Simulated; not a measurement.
# KB5F: a trial structure relaxed, part 2 of 3

Aim: relax a trial structure of KB5F and see where it ends.

DFT PBE, scalar-relativistic, plane waves, PAW. Earlier steps stand in the parts before.

### 4 A loose first relaxation

input.yaml reads:

```yaml
crystal:
  lattice:
    - [3.52977877, 0.0, 0.0]
    - [0.0, 3.52977877, 0.0]
    - [0.0, 0.0, 6.28487526]
  atoms:
    - { symbol: K, position: [0.0, 0.0, 0.0] }
    - { symbol: B, position: [0.5, 0.5, 0.0] }
    - { symbol: B, position: [0.0, 0.5, 0.29192758] }
    - { symbol: B, position: [0.0, 0.5, 0.70807242] }
    - { symbol: B, position: [0.5, 0.0, 0.70807242] }
    - { symbol: B, position: [0.5, 0.0, 0.29192758] }
    - { symbol: F, position: [0.5, 0.5, 0.5] }
basis:
  ecutwfc: 420
kpoints:
  mp_grid: { grid: [6, 6, 4] }
hamiltonian:
  xc: pbe
scf:
  occupations: { method: gaussian, width: 0.1 }
  lower_state_search: "off"
output:
  forces: true
  stress: true
  eigenvalues: true
relax:
  adjacent_minimum: "off"
  f_tol: 0.04
  max_steps: 70
  cell: { stress_tol: 0.4 }
```

Command:

```console
$ dft run input.yaml --threads 1 --pin off --max-ram 2048MiB --backend cpu --events-out ev --progress --plain --runs-dir out
```

The program printed:

```text
Warning: RAYON_NUM_THREADS=1 ignored (pool sized by the plan → 1); use --threads N
Engine: dft, aarch64-unknown-linux-gnu
Pseudopotentials: kind: paw
Pseudopotential: K, paw, valence charge 9, recommended cutoff 420 eV (normal), K.paw
Pseudopotential: B, paw, valence charge 3, recommended cutoff 420 eV (normal), B.paw
Pseudopotential: F, paw, valence charge 7, recommended cutoff 420 eV (normal), F.paw
Functional definition: PBE
  parameter kappa = 0.804
  parameter beta = 0.06672455060314922
  exchange = pbe_x(kappa = kappa, mu = beta*pi^2/3)
  correlation = pbe_c(beta = beta)
Crystal: 7 atoms, lattice volume = 78.305 Å³
Basis set: ecut = 420 eV, 1521 PW (Γ), exchange–correlation on 48×48×90 points (8 copies of the dense FFT grid, shifted against one another)
Bands: 23, of which v1, the nominal top of the filled ones, is band 16 counted from 1 (15 counted from 0)
Symmetry: 16 space group operations
Space group: P4/mmm (ITA 123), of the structure as read, at distance tolerance 4.3e-5 Å
k-points: 30 of 144
Non-local potential: K, projectors of the file, l = 0: 3, l = 1: 2, l = 2: 2
Non-local potential: B, projectors of the file, l = 0: 2, l = 1: 2, l = 2: 1
Non-local potential: F, projectors of the file, l = 0: 2, l = 1: 2, l = 2: 1
PAW form: soft (Blöchl's): semilocal exchange-correlation on the pseudo side does not see the compensation charge
PAW one-centre angular grid: K, 110 points (default); XC on 64 Gauss nodes
PAW one-centre angular grid: B, 110 points (default); XC on 64 Gauss nodes
PAW one-centre angular grid: F, 110 points (default); XC on 64 Gauss nodes
Initial density: superposition of atomic densities (neutral atoms: chi_scale 0, normalization atom), corrected by the library's trained network
Initial wavefunctions: pseudopotential atomic-orbital guess
Functional: x = pbe(κ = 0.804, μ = 0.2195149727645171), c = pbe(β = 0.06672455060314922)
SCF iter   1: F=—  HF=-3106.166409 eV  |F-HF|=—  |Δ(HF+E_count)|=         —  Δρ=1.09e-2  dr2=1.47e-1  ethr=1.77e-3  ⟨swp⟩=5.1  Hψ=3150  notcnv=0
preconditioner: auto → Kerker (q_TF=auto, 2.338 Å⁻¹)  [metal: Δε(μ)=0.044 eV  Ē_g=8.841 eV  σ=0.100 eV  W_gap=0.24  n_scr=16 (ndim 8)  ℏωp=21.8 eV  f_vac=0.000  D(μ)=1.86/eV (n_scr^D=16)]
SCF iter   2: F=—  HF=-3106.149716 eV  |F-HF|=—  |Δ(HF+E_count)|=   1.67e-2  Δρ=4.43e-3  dr2=3.85e-2  ethr=4.73e-4  ⟨swp⟩=1.2  Hψ=943  notcnv=0  defer=2
SCF iter   3: F=—  HF=-3106.143712 eV  |F-HF|=—  |Δ(HF+E_count)|=   6.00e-3  Δρ=1.10e-3  dr2=2.11e-3  ethr=1.24e-4  ⟨swp⟩=1.5  Hψ=671  notcnv=0  defer=2
SCF iter   4: F=—  HF=-3106.143164 eV  |F-HF|=—  |Δ(HF+E_count)|=   5.48e-4  Δρ=2.76e-4  dr2=7.18e-5  ethr=6.82e-6  ⟨swp⟩=2.4  Hψ=902  notcnv=0  defer=2
SCF iter   5: F=—  HF=-3106.143274 eV  |F-HF|=—  |Δ(HF+E_count)|=   1.10e-4  Δρ=6.37e-5  dr2=3.82e-6  ethr=2.32e-7  ⟨swp⟩=2.6  Hψ=1060  notcnv=0  defer=2
SCF iter   6: F=—  HF=-3106.143276 eV  |F-HF|=—  |Δ(HF+E_count)|=   2.08e-6  Δρ=1.74e-5  dr2=4.53e-7  ethr=1.23e-8  ⟨swp⟩=2.3  Hψ=850  notcnv=0  defer=2
SCF iter   7: F=-3106.143277 eV  HF=-3106.143277 eV  |F-HF|=4.19e-9  |Δ(HF+E_count)|=   1.64e-7  Δρ=4.81e-6  dr2=3.04e-8  ethr=3.23e-10  ⟨swp⟩=7.8  Hψ=2906  notcnv=0
SCF 1 converged in 7 iterations: F = -3106.143277 eV  dr2 = 3.04e-8
relax step   1: F+E_penalty+E_count = -3106.14327657 eV  Δ(F+E_penalty+E_count) = +0.000e0 eV  max|allowed force component| = 6.543e-2 eV/Å  Δτ_max = 0.0000 Å  P = +4.116 GPa  Ω = 78.305 Å³  (7 SCF iters, dr2 threshold 1.00e-7 eV, accepted)
Crystal: 7 atoms, lattice volume = 81.724 Å³
Basis set: ecut = 420 eV, 1593 PW (Γ), exchange–correlation on 48×48×90 points (8 copies of the dense FFT grid, shifted against one another)
Initial density: handed on by an earlier stage of this run
Initial wavefunctions: those handed on with the density
iter 1 solved again at ethr=2.45e-3 eV; its pass at ethr=3.10e-3 eV (dr2=7.60e-1 eV) is discarded
SCF iter   1: F=—  HF=-3106.376716 eV  |F-HF|=—  |Δ(HF+E_count)|=         —  Δρ=1.64e-2  dr2=7.62e-1  ethr=2.45e-3  ⟨swp⟩=1.0  Hψ=4092  notcnv=0
preconditioner: auto → Kerker (q_TF=auto, 2.321 Å⁻¹)  [metal: Δε(μ)=0.079 eV  Ē_g=8.701 eV  σ=0.100 eV  W_gap=0.41  n_scr=16 (ndim 8)  ℏωp=21.3 eV  f_vac=0.000  D(μ)=2.64/eV (n_scr^D=16)]
SCF iter   2: F=—  HF=-3106.308062 eV  |F-HF|=—  |Δ(HF+E_count)|=   6.87e-2  Δρ=6.64e-3  dr2=1.94e-1  ethr=2.45e-3  ⟨swp⟩=1.1  Hψ=694  notcnv=0
SCF iter   3: F=—  HF=-3106.280664 eV  |F-HF|=—  |Δ(HF+E_count)|=   2.74e-2  Δρ=2.10e-3  dr2=8.67e-3  ethr=6.26e-4  ⟨swp⟩=1.0  Hψ=915  notcnv=0
SCF iter   4: F=—  HF=-3106.278879 eV  |F-HF|=—  |Δ(HF+E_count)|=   1.78e-3  Δρ=5.47e-4  dr2=2.03e-4  ethr=2.80e-5  ⟨swp⟩=2.1  Hψ=841  notcnv=0
SCF iter   5: F=—  HF=-3106.278899 eV  |F-HF|=—  |Δ(HF+E_count)|=   1.96e-5  Δρ=7.84e-5  dr2=4.21e-6  ethr=6.53e-7  ⟨swp⟩=2.4  Hψ=1062  notcnv=0
SCF iter   6: F=-3106.278901 eV  HF=-3106.278901 eV  |F-HF|=7.21e-8  |Δ(HF+E_count)|=   2.05e-6  Δρ=1.89e-5  dr2=6.82e-7  ethr=2.26e-9  ⟨swp⟩=8.0  Hψ=3031  notcnv=0
the search or the solves at the SCF's close seem to have found levels that the self-consistency loop had missed (the run counts 1). By its estimate they hold under 1e-12 electrons; where the run keeps them, the occupations were computed again with them
SCF 2 converged in 6 iterations: F = -3106.278901 eV  dr2 = 6.82e-7
relax step   2: F+E_penalty+E_count = -3106.27890088 eV  Δ(F+E_penalty+E_count) = -1.356e-1 eV  max|allowed force component| = 2.148e-1 eV/Å  Δτ_max = 0.0090 Å  P = +0.785 GPa  Ω = 81.724 Å³  energy of the carried Pulay correction = -5.129e-3 eV  (6 SCF iters, dr2 threshold 7.00e-7 eV, accepted)
Crystal: 7 atoms, lattice volume = 83.646 Å³
Basis set: ecut = 420 eV, 1619 PW (Γ), exchange–correlation on 48×48×90 points (8 copies of the dense FFT grid, shifted against one another)
iter 1 solved again at ethr=6.19e-4 eV; its pass at ethr=3.10e-3 eV (dr2=1.92e-1 eV) is discarded
SCF iter   1: F=—  HF=-3106.478004 eV  |F-HF|=—  |Δ(HF+E_count)|=         —  Δρ=1.13e-2  dr2=1.93e-1  ethr=6.19e-4  ⟨swp⟩=1.0  Hψ=4149  notcnv=0
preconditioner: auto → Kerker (q_TF=auto, 2.312 Å⁻¹)  [metal: Δε(μ)=0.045 eV  Ē_g=8.610 eV  σ=0.100 eV  W_gap=0.25  n_scr=16 (ndim 8)  ℏωp=21.1 eV  f_vac=0.000  D(μ)=2.65/eV (n_scr^D=16)]
SCF iter   2: F=—  HF=-3106.454961 eV  |F-HF|=—  |Δ(HF+E_count)|=   2.30e-2  Δρ=5.31e-3  dr2=5.88e-2  ethr=6.19e-4  ⟨swp⟩=1.2  Hψ=700  notcnv=0
SCF iter   3: F=—  HF=-3106.443050 eV  |F-HF|=—  |Δ(HF+E_count)|=   1.19e-2  Δρ=1.30e-3  dr2=3.20e-3  ethr=1.90e-4  ⟨swp⟩=1.0  Hψ=747  notcnv=0
SCF iter   4: F=—  HF=-3106.442499 eV  |F-HF|=—  |Δ(HF+E_count)|=   5.51e-4  Δρ=3.32e-4  dr2=6.26e-5  ethr=1.03e-5  ⟨swp⟩=1.5  Hψ=869  notcnv=0
SCF iter   5: F=—  HF=-3106.442360 eV  |F-HF|=—  |Δ(HF+E_count)|=   1.39e-4  Δρ=4.13e-5  dr2=1.36e-6  ethr=2.02e-7  ⟨swp⟩=2.0  Hψ=1047  notcnv=0
SCF iter   6: F=-3106.442362 eV  HF=-3106.442361 eV  |F-HF|=1.30e-7  |Δ(HF+E_count)|=   1.66e-6  Δρ=1.17e-5  dr2=1.75e-7  ethr=2.26e-9  ⟨swp⟩=6.5  Hψ=2912  notcnv=0
the search or the solves at the SCF's close seem to have found levels that the self-consistency loop had missed (the run counts 1). By its estimate they hold under 1e-12 electrons; where the run keeps them, the occupations were computed again with them
SCF 3 converged in 6 iterations: F = -3106.442362 eV  dr2 = 1.75e-7
relax step   3: F+E_penalty+E_count = -3106.44236154 eV  Δ(F+E_penalty+E_count) = -1.635e-1 eV  max|allowed force component| = 2.186e-1 eV/Å  Δτ_max = 0.0540 Å  P = -1.241 GPa  Ω = 83.646 Å³  energy of the carried Pulay correction = -7.918e-3 eV  (6 SCF iters, dr2 threshold 7.00e-7 eV, accepted)
[... from here on, the SCF cycles and remarks between the steps are left out ...]
relax step   4: F+E_penalty+E_count = -3106.65802995 eV  Δ(F+E_penalty+E_count) = -2.157e-1 eV  max|allowed force component| = 8.244e-2 eV/Å  Δτ_max = 0.0652 Å  P = -1.257 GPa  Ω = 82.485 Å³  energy of the carried Pulay correction = -6.242e-3 eV  (7 SCF iters, dr2 threshold 7.00e-7 eV, accepted)
relax step   5: F+E_penalty+E_count = -3106.80888504 eV  Δ(F+E_penalty+E_count) = -1.509e-1 eV  max|allowed force component| = 2.056e-1 eV/Å  Δτ_max = 0.0236 Å  P = +0.605 GPa  Ω = 79.580 Å³  energy of the carried Pulay correction = -1.938e-3 eV  (7 SCF iters, dr2 threshold 7.00e-7 eV, accepted)
relax step   6: F+E_penalty+E_count = -3106.93496161 eV  Δ(F+E_penalty+E_count) = -1.261e-1 eV  max|allowed force component| = 7.712e-2 eV/Å  Δτ_max = 0.0723 Å  P = +1.809 GPa  Ω = 77.201 Å³  energy of the carried Pulay correction = +1.705e-3 eV  (7 SCF iters, dr2 threshold 7.00e-7 eV, accepted)
relax step   7: F+E_penalty+E_count = -3106.93152717 eV  Δ(F+E_penalty+E_count) = +3.434e-3 eV  max|allowed force component| = 1.494e-1 eV/Å  Δτ_max = 0.0295 Å  P = -0.678 GPa  Ω = 78.497 Å³  energy of the carried Pulay correction = -2.931e-4 eV  (7 SCF iters, dr2 threshold 7.00e-7 eV, rejected (line search))
relax step   8: F+E_penalty+E_count = -3106.95377607 eV  Δ(F+E_penalty+E_count) = -1.881e-2 eV  max|allowed force component| = 2.895e-4 eV/Å  Δτ_max = 0.0080 Å  P = -0.092 GPa  Ω = 78.589 Å³  energy of the carried Pulay correction = -4.339e-4 eV  (8 SCF iters, accepted)
relax step   9: F+E_penalty+E_count = -3107.17759689 eV  Δ(F+E_penalty+E_count) = -2.238e-1 eV  max|allowed force component| = 6.921e-3 eV/Å  Δτ_max = 0.0000 Å  P = +2.434 GPa  Ω = 78.589 Å³  stress off target by 7.05e0 GPa  SCF on the basis re-selected at this cell (its energy is not comparable with the rows above)  (7 SCF iters)
relax step  10: F+E_penalty+E_count = -3107.23527949 eV  Δ(F+E_penalty+E_count) = -5.768e-2 eV  max|allowed force component| = 9.827e-3 eV/Å  Δτ_max = 0.0100 Å  P = +1.651 GPa  Ω = 79.422 Å³  energy of the carried Pulay correction = -1.211e-3 eV  (7 SCF iters, dr2 threshold 7.00e-7 eV, accepted)
relax step  11: F+E_penalty+E_count = -3107.28062202 eV  Δ(F+E_penalty+E_count) = -4.534e-2 eV  max|allowed force component| = 2.787e-2 eV/Å  Δτ_max = 0.0065 Å  P = +0.769 GPa  Ω = 80.511 Å³  energy of the carried Pulay correction = -2.927e-3 eV  (7 SCF iters, dr2 threshold 7.00e-7 eV, accepted)
relax step  12: F+E_penalty+E_count = -3107.28455639 eV  Δ(F+E_penalty+E_count) = -3.934e-3 eV  max|allowed force component| = 6.190e-3 eV/Å  Δτ_max = 0.0033 Å  P = -0.101 GPa  Ω = 81.647 Å³  energy of the carried Pulay correction = -5.154e-3 eV  (7 SCF iters, dr2 threshold 7.00e-7 eV, accepted)
Basis set: ecut = 420 eV, 1613 PW (Γ), exchange–correlation on 48×48×120 points (8 copies of the dense FFT grid, shifted against one another)
iter 1 solved again at ethr=2.41e-6 eV; its pass at ethr=3.10e-3 eV (dr2=7.46e-4 eV) is discarded
SCF iter   1: F=—  HF=-3107.294575 eV  |F-HF|=—  |Δ(HF+E_count)|=         —  Δρ=4.92e-4  dr2=3.29e-5  ethr=2.41e-6  ⟨swp⟩=2.1  Hψ=4892  notcnv=0
preconditioner: auto → Kerker (q_TF=auto, 2.322 Å⁻¹)  [metal: Δε(μ)=0.076 eV  Ē_g=8.795 eV  σ=0.100 eV  W_gap=0.40  n_scr=18 (ndim 8)  ℏωp=21.4 eV  f_vac=0.007  D(μ)=2.33/eV (n_scr^D=18)]
SCF iter   2: F=—  HF=-3107.294668 eV  |F-HF|=—  |Δ(HF+E_count)|=   9.26e-5  Δρ=2.35e-4  dr2=5.99e-6  ethr=1.06e-7  ⟨swp⟩=2.0  Hψ=990  notcnv=0
SCF iter   3: F=—  HF=-3107.294705 eV  |F-HF|=—  |Δ(HF+E_count)|=   3.69e-5  Δρ=2.83e-5  dr2=3.12e-7  ethr=1.93e-8  ⟨swp⟩=2.0  Hψ=1102  notcnv=0
SCF iter   4: F=—  HF=-3107.294706 eV  |F-HF|=—  |Δ(HF+E_count)|=   1.96e-6  Δρ=5.63e-6  dr2=1.13e-7  ethr=1.01e-9  ⟨swp⟩=2.0  Hψ=1045  notcnv=0
SCF iter   5: F=—  HF=-3107.294706 eV  |F-HF|=—  |Δ(HF+E_count)|=   1.92e-8  Δρ=2.06e-6  dr2=1.55e-8  ethr=3.65e-10  ⟨swp⟩=2.1  Hψ=836  notcnv=0
SCF iter   6: F=-3107.294707 eV  HF=-3107.294707 eV  |F-HF|=2.23e-11  |Δ(HF+E_count)|=   3.39e-9  Δρ=5.41e-7  dr2=2.64e-10  ethr=1.45e-11  ⟨swp⟩=4.2  Hψ=2107  notcnv=0
SCF 13 converged in 6 iterations: F = -3107.294707 eV  dr2 = 2.64e-10
relax step  13: F+E_penalty+E_count = -3107.29470650 eV  Δ(F+E_penalty+E_count) = -1.015e-2 eV  max|allowed force component| = 8.557e-3 eV/Å  Δτ_max = 0.0000 Å  P = -0.010 GPa  Ω = 81.647 Å³  stress off target by 3.15e-1 GPa  SCF on the basis re-selected at this cell (its energy is not comparable with the rows above)  (6 SCF iters)
basis re-selected at this cell: Δ(F+E_penalty+E_count) = -1.015e-2 eV, ΔP = +0.091 GPa vs the last step (what re-selecting the basis moved, of the pressure what is left beyond the Pulay correction that the steps carried, after the strain that the cell walked since its last selection, with what the two solves' SCF thresholds leave and, on support functions, any second-order correction that the steps lacked; it is no measure of the basis error at this ecutwfc). The dense FFT grid was sized anew with the basis: this SCF ran on 24×24×60 points, the steps before it on 24×24×54, so part of this shift can come from that change (see relax.cell in the input reference). This SCF's stress stands 3.15e-1 GPa from its target on what of the cell is left free (relax.cell.stress_tol is 4.00e-1 GPa) and its largest allowed force component is 8.56e-3 eV/Å (relax.f_tol is 4.00e-2 eV/Å): within both
SCF converged after 6 iterations
Free energy (F): -3107.294707 eV
Harris-Foulkes:  -3107.294707 eV  (|F-HF|=2.23e-11)
Internal energy: -3107.283036 eV  (E = F + TS)
E sigma→0 (E₀):  -3107.288871 eV
Entropy (-TS):   -0.011671 eV (-1.667 meV/atom)
Fermi energy:    6.336680 eV
--- Per-component energies (eV) ---
  E_band       = -80.537359
  E_kinetic    = 655.000845
  E_local      = -1246.892994  (includes V_loc(G=0)·N_el)
  E_nonlocal   = 159.376573
  E_hartree    = 449.339802
  E_xc         = -361.223902
  E_vxc        = -439.358648  (∫ρ·V_xc dr)
  E_paw        = -1373.837051  (= ΣΔE_a)
  E_vpaw       = -107.344984  (= ΣTr[D̂ρ^β])
  E_aug_tail   = 0.001991  (compensation charges beyond the density's cutoff)
  E_ewald      = -1389.048299
  E_smearing   = -0.011671  (= −TS)
  E_closure    = 0.000000  (closes the sum)
  Σ components = -3107.294707   (vs F -3107.294707, Δ=0.00e0)
--- Forces (eV/Å), atoms counted from 1 ---
  atom   1  K      0.00000000     0.00000000     0.00000000
  atom   2  B      0.00000000     0.00000000     0.00000000
  atom   3  B      0.00000000     0.00000000     0.00855708
  atom   4  B      0.00000000     0.00000000    -0.00855708
  atom   5  B      0.00000000     0.00000000    -0.00855708
  atom   6  B      0.00000000     0.00000000     0.00855708
  atom   7  F      0.00000000     0.00000000     0.00000000
  max |Σ_I F_I| component: 3.35e-30 eV/Å
--- Stress (GPa, compression-positive) ---
       -0.173010       0.000000       0.000000
        0.000000      -0.173010       0.000000
        0.000000       0.000000       0.315277
  P = ⅓ Tr σ = -0.0102 GPa (-0.102 kbar)
--- Band table (eV; the first three rows and the last of 30) ---
  k-point 0: bands = ["-23.8531", "-16.5264", "-7.7280", "-7.1828", "-7.1828", "-3.6114", "-3.3285", "0.4379", "1.7069", "2.4427", "2.4427", "5.4864", "5.8179", "6.2144", "6.2144", "6.6085", "6.6085", "7.9665", "9.6396", "10.3186", "10.3186", "10.4059", "10.4439"]
  k-point 1: bands = ["-23.8531", "-16.5264", "-7.7225", "-7.1828", "-7.1828", "-3.8794", "-2.9804", "0.1399", "2.0670", "2.4417", "2.4417", "4.6897", "6.2541", "6.2541", "6.5681", "6.5681", "6.6745", "7.9744", "9.5260", "10.0834", "10.3139", "10.3139", "10.6519"]
  k-point 2: bands = ["-23.8531", "-16.5264", "-7.7170", "-7.1828", "-7.1828", "-4.0191", "-2.7488", "-0.1074", "2.4179", "2.4405", "2.4405", "4.2150", "6.3084", "6.3084", "6.5129", "6.5129", "7.2203", "7.9825", "9.4407", "9.6746", "10.3090", "10.3090", "10.9584"]
  k-point 29: bands = ["-23.3492", "-16.2831", "-8.7298", "-8.7298", "-6.8292", "-0.2574", "0.7358", "0.7358", "1.0534", "2.3302", "2.3877", "2.6067", "2.9408", "2.9408", "3.4452", "3.4452", "5.0689", "8.2212", "8.2212", "8.3893", "8.6196", "8.6196", "11.0113"]
--- Relaxed structure (11 steps of the walk, 10 accepted, 2 SCFs on fresh bases) ---
  F+E_penalty+E_count = -3107.29470650 eV   max|allowed force component| = 8.557e-3 eV/Å   (the final SCF, on the basis selected at the relaxed cell)
  cell:  # Å, volume = 81.6472 Å³
    - [3.103409048734104, 7.994659867824177e-34, 0.0]
    - [7.994659867824177e-34, 3.103409048734104, 0.0]
    - [0.0, 0.0, 8.477416212866098]
  atoms:
    - { symbol: K, position: [-3.026504876472173e-35, -2.009550521601242e-36, -3.1544637457165143e-19] }
    - { symbol: B, position: [0.5, 0.5, -3.1544637457165143e-19] }
    - { symbol: B, position: [1.086984145775217e-35, 0.5, 0.28010786199093346] }
    - { symbol: B, position: [8.099097556756502e-36, 0.5, 0.7198921380090665] }
    - { symbol: B, position: [0.5, 3.349250869335178e-37, 0.7198921380090665] }
    - { symbol: B, position: [0.5, -9.134320552733275e-38, 0.28010786199093346] }
    - { symbol: F, position: [0.5, 0.5, 0.5] }
```

It took 43 s on 1 thread of Arm Neoverse V2, shared host; peak memory 0.35 GiB.

The steps of the relaxation:

```
step  E - E(step 1) (eV/cell)  largest force component (eV/Å)  pressure (GPa)  volume (Å³)
   1                   0.0000                          0.0654            4.12        78.31
   2                  -0.1356                          0.2148            0.79        81.72
   3                  -0.2991                          0.2186           -1.24        83.65
   4                  -0.5148                          0.0824           -1.26        82.49
   5                  -0.6656                          0.2056            0.60        79.58
   6                  -0.7917                          0.0771            1.81        77.20
   7                  -0.7883                          0.1494           -0.68        78.50
   8                  -0.8105                          0.0003           -0.09        78.59
   9                  -1.0343                          0.0069            2.43        78.59
  10                  -1.0920                          0.0098            1.65        79.42
  11                  -1.1373                          0.0279            0.77        80.51
  12                  -1.1413                          0.0062           -0.10        81.65
  13                  -1.1514                          0.0086           -0.01        81.65
```

Step 1 is the start. Steps 9, 13 each repeat the geometry before them on a plane-wave basis chosen anew, so the energy can jump there without any move. Step 7 was tried and not accepted.

|  | before | after | change |
| --- | --- | --- | --- |
| a (Å) | 3.530 | 3.103 | -12.1 % |
| b (Å) | 3.530 | 3.103 | -12.1 % |
| c (Å) | 6.285 | 8.477 | +34.9 % |
| volume (Å³/atom) | 11.19 | 11.66 | +4.3 % |
| shortest distance (Å) | 2.197 | 2.194 | -0.1 % |
| space group (0.01 Å) | P4/mmm | P4/mmm | same |

Forces and stress were held to the start's 16 operations: a distortion of lower symmetry was not tested.

### 5 Spin check on a coarse mesh

input.yaml reads:

```yaml
crystal:
  lattice:
    - [3.1034090487, 0.0, 0.0]
    - [0.0, 3.1034090487, 0.0]
    - [0.0, 0.0, 8.4774162129]
  atoms:
    - { symbol: K, position: [0.0, 0.0, 0.0] }
    - { symbol: B, position: [0.5, 0.5, 0.0] }
    - { symbol: B, position: [0.0, 0.5, 0.280107862] }
    - { symbol: B, position: [0.0, 0.5, 0.719892138] }
    - { symbol: B, position: [0.5, 0.0, 0.719892138] }
    - { symbol: B, position: [0.5, 0.0, 0.280107862] }
    - { symbol: F, position: [0.5, 0.5, 0.5], spin: 1.0 }
basis:
  ecutwfc: 420
kpoints:
  mp_grid: { grid: [6, 6, 2] }
hamiltonian:
  xc: pbe
scf:
  occupations: { method: gaussian, width: 0.1 }
  lower_state_search: "off"
output:
  forces: true
  stress: true
  eigenvalues: true
  populations: true
magnetization:
  spin_polarized: true
```

Command:

```console
$ dft run input.yaml --threads 1 --pin off --max-ram 2048MiB --backend cpu --events-out ev --progress --plain --runs-dir out
```

The program printed, shortened:

```text
[...]
SCF converged after 18 iterations
Magnetization: 0.0000 μB (15.5000 up, 15.5000 down)
Absolute magnetization: 0.0000 μB (∫|ρ↑−ρ↓|, with the PAW one-centre terms)
Spin contamination: 0.0000 ħ² per cell (⟨S²⟩ above its minimum at these occupations)
[...]
Free energy (F): -3107.282331 eV
[...]
E sigma→0 (E₀):  -3107.274055 eV
Entropy (-TS):   -0.016551 eV (-2.364 meV/atom)
Fermi energy:    6.337496 eV
[...]
  P = ⅓ Tr σ = 0.0342 GPa (0.342 kbar)
--- Band table (eV; the first three rows and the last of 40) ---
[... band rows left out ...]
[...]
--- Löwdin populations: 7 sites ---
  site symbol       q [e]    m [muB]
     0      K      7.8940     0.0000
     1      B      3.5435     0.0000
     2      B      2.9856     0.0000
     3      B      2.9856     0.0000
     4      B      2.9856     0.0000
     5      B      2.9856     0.0000
     6      F      7.3181     0.0000
  spilling = 0.009739 (of n_electrons = 31.000000)
```

Wall time 9.4 s (1 thread of Arm Neoverse V2, shared host); peak memory 0.35 GiB.

By site:

```tsv
atom	Löwdin electrons
K1	7.89
B2	3.54
B3	2.99
B4	2.99
B5	2.99
B6	2.99
F7	7.32
```

The Löwdin counts miss 0.30 of the 31 electrons, which the atomic orbitals do not span, so they are no charges.

The same cell is solved with trial moments on F. The largest site moment that stays is 0.00 μB and the cell's total 0.00 μB. The workflow keeps spin only above 0.25 μB on a site, so the next run goes without spin.

(Part 2 of 3 ends here.)
